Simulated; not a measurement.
# AlClFGaH₂: reading failed and doubtful runs

3 inputs were typed for AlClFGaH₂. Each is run as it stands; the log then has to tell whether the result can be used.

Computed with an electronic-structure code, Gaussian basis. Level: the settings change from run to run.

### Step 1. The geometry

The geometry comes from an earlier relaxation with PBE0-D4 in a triple-zeta def2 set; it is a stationary point.

6 atoms, charge 0, spin multiplicity 1.

Atoms are counted from 1 here; the program's logs count them from 0.

Bond lengths: F1–Al2 1.723 Å, Al2–Ga3 2.729 Å, Al2–Cl4 2.197 Å, Al2–H5 1.568 Å, Al2–H6 1.671 Å. Angles: F1–Al2–Ga3 58.9°, F1–Al2–Cl4 97.6°, F1–Al2–H5 121.5°, F1–Al2–H6 92.7°, Ga3–Al2–Cl4 67.7°, Ga3–Al2–H5 170.0°, Ga3–Al2–H6 48.7°, Cl4–Al2–H5 120.9°, Cl4–Al2–H6 94.6°, H5–Al2–H6 122.6°.

Coordinates:

```xyz
6
AlClFGaH2
F    -1.3032    0.6432   -0.4121
Al    0.3986    0.3772   -0.3989
Ga   -1.2353   -0.8575    1.4045
Cl    0.3541   -1.8024   -0.6712
H     1.3744    1.2728   -1.2377
H     0.4534    0.3027    1.2692
```

### Step 2. Try 1

The input, in.yaml:

```yaml
crystal:
  periodic: [false, false, false]
  atoms:
    - {symbol: F, position_ang: [-1.303201, 0.643161, -0.412141]}
    - {symbol: Al, position_ang: [0.398645, 0.377162, -0.398861]}
    - {symbol: Ga, position_ang: [-1.235251, -0.857468, 1.404497]}
    - {symbol: Cl, position_ang: [0.354130, -1.802393, -0.671153]}
    - {symbol: H, position_ang: [1.374373, 1.272774, -1.237749]}
    - {symbol: H, position_ang: [0.453403, 0.302663, 1.269208]}
basis:
  gaussian: {orbitals: cc-pVTZ-PP, nuclear_model: gaussian}
hamiltonian: {xc: {name: SPW92}, pseudopotentials: {relativity: none}}
accuracy: high
```

Command:

```sh
$ dft run in.yaml --threads 2 --pin off --events-out ev --progress --plain --max-ram 4352MiB
```

Standard output:

```text
Functional definition: SPW92
  name "SPW92"
  cite "Dirac, Proc. Camb. Phil. Soc. 26, 376 (1930) doi:10.1017/S0305004100016108"
  cite "Slater, Phys. Rev. 81, 385 (1951) doi:10.1103/PhysRev.81.385"
  cite "Perdew & Wang, Phys. Rev. B 45, 13244 (1992) doi:10.1103/PhysRevB.45.13244"
  exchange = slater_x
  correlation = pw_c
Error: <dir> the basis set cc-pVTZ-PP has no functions for F
```

It took 0.05 s on 2 threads of Arm Neoverse V2, shared host.

What is wrong: The program refused the input. The basis set is misnamed or doesn't suit the job. To mend it, name an orbital basis set that the library holds for every element here.

### Step 3. Try 2

The input, in.yaml:

```yaml
crystal:
  periodic: [false, false, false]
  atoms:
    - {symbol: F, position_ang: [-1.303201, 0.643161, -0.412141]}
    - {symbol: Al, position_ang: [0.398645, 0.377162, -0.398861]}
    - {symbol: Ga, position_ang: [-1.235251, -0.857468, 1.404497]}
    - {symbol: Cl, position_ang: [0.354130, -1.802393, -0.671153]}
    - {symbol: H, position_ang: [1.374373, 1.272774, -1.237749]}
    - {symbol: H, position_ang: [0.453403, 0.302663, 1.269208]}
basis:
  gaussian: {orbitals: cc-pVTZ-PP, nuclear_model: gaussian}
total_charge: -1
magnetization: {spin_polarized: true, initial_magnetization: 1}
hamiltonian: {xc: {name: r2SCAN50}, dispersion: d3bj}
scf: {lower_state_search: full}
output: {forces: true}
```

The command is unchanged.

Standard output:

```text
Warning: the engine holds no damping parameters fitted to this dispersion correction and functional, so the run takes those fitted to r2scan50 beside the three-body term, which d3bj leaves out (hamiltonian.dispersion, under Limitations)
Functional definition: r2SCAN50
  name "r2SCAN50"
  cite "Bursch, Neugebauer, Ehlert & Grimme, J. Chem. Phys. 156, 134105 (2022) doi:10.1063/5.0086040"
  cite "Furness, Kaplan, Ning, Perdew & Sun, J. Phys. Chem. Lett. 11, 8208 (2020) doi:10.1021/acs.jpclett.0c02405"
  cite "Furness, Kaplan, Ning, Perdew & Sun, J. Phys. Chem. Lett. 11, 9248 (2020) doi:10.1021/acs.jpclett.0c03077"
  parent r2scan
  parameter a = 0.5
  parameter k0 = 0.174
  parameter k1 = 0.065
  parameter a1 = 4.9479
  exchange = (1 - a)*r2scan_x(k0 = k0, k1 = k1, a1 = a1) + a*exact_x
  correlation = r2scan_c
Error: <dir> the basis set cc-pVTZ-PP has no functions for F
```

It took 0.25 s on 2 threads of Arm Neoverse V2, shared host.

**Diagnosis.** The program refused the input. The basis set is misnamed or doesn't suit the job. It also asks for charge -1 and multiplicity 2, another species or state than the molecule above. Fix: name an orbital basis set that the library holds for every element here, and set charge and spin to those of the species named.

### Step 4. Try 3

The input, in.yaml:

```yaml
crystal:
  periodic: [false, false, false]
  atoms:
    - {symbol: F, position_ang: [-1.285176, 0.598849, -0.395529]}
    - {symbol: Al, position_ang: [0.286492, 0.305461, -0.436660]}
    - {symbol: Ga, position_ang: [-1.464615, -0.841384, 1.318418]}
    - {symbol: Cl, position_ang: [0.423351, -1.914504, -0.773687]}
    - {symbol: H, position_ang: [1.459209, 1.313628, -1.401304]}
    - {symbol: H, position_ang: [0.559406, 0.429185, 1.201776]}
basis:
  gaussian: {orbitals: def2-SVPD}
hamiltonian: {xc: {name: rPW86-PBE}, dispersion: d3bjatm}
relax: {f_tol: 0.0001, max_steps: 1}
```

Launched as before.

Standard output:

```text
Functional definition: rPW86-PBE
  name "rPW86-PBE"
  cite "Murray, Lee & Langreth, J. Chem. Theory Comput. 5, 2754 (2009) doi:10.1021/ct900365q"
  cite "Perdew, Burke & Ernzerhof, Phys. Rev. Lett. 77, 3865 (1996) doi:10.1103/PhysRevLett.77.3865"
  parent pbe
  exchange = rpw86_x
  correlation = pbe_c
1233 factors; their error is unknown
mean field evaluation 1: about -74275.4448 eV, gradient 5.1e1 eV
mean field evaluation 2: about -74251.3001 eV, gradient 1.3e2 eV
mean field evaluation 4: about -74279.8496 eV, gradient 8.4e0 eV
mean field evaluation 8: about -74279.9684 eV, gradient 1.5e-1 eV
mean field evaluation 16: about -74279.9104 eV, gradient 9.3e-5 eV
mean field -74279.91044463 eV, -2729.7363601085 hartree, gradient 5.0e-5 eV, S^2 0.000000; 0 other end points of the search recorded, 0 dependent functions left out
the calculation of the forces begins
reference -74279.91057168 eV, -2729.7363647774 hartree; 36, 36 occupied and 92, 92 virtual orbitals, 1233 factors
relax step   1: F+E_penalty+E_count = -74280.05795639 eV  Δ(F+E_penalty+E_count) = +0.000e0 eV  max|allowed force component| = 6.887e0 eV/Å  Δτ_max = 0.0000 Å  (28 SCF iters, accepted)
Error: geometry relaxation did not converge after 1 steps: max|allowed force component| = 6.89e0 eV/Å (threshold 1.0e-4). Raise `relax.max_steps` over both its present limit and 1, loosen `relax.f_tol`, or start from a geometry closer to equilibrium. Where this run's directory can be resumed (`checkpoint.write`), a resume goes on for up to `relax.max_steps` more
```

Wall time 6.5 s (2 threads of Arm Neoverse V2, shared host).

**Diagnosis.** The run did not converge. The relaxation is allowed too few steps for its threshold. The start was also shaken off the relaxed geometry, so there is far to go. To mend it, raise relax.max_steps.

### Step 5. How the tries ended

```tsv
try	level	ended	cause	time
1	SPW92/cc-pVTZ-PP	refused	the basis set is misnamed or doesn't suit the job	0.05 s
2	r2SCAN50/cc-pVTZ-PP	refused	the basis set is misnamed or doesn't suit the job	0.25 s
3	rPW86-PBE/def2-SVPD	not converged	the relaxation is allowed too few steps for its threshold	6.5 s
```

**Reading.** 2 refused, 1 not converged. A refusal costs next to no computing time.
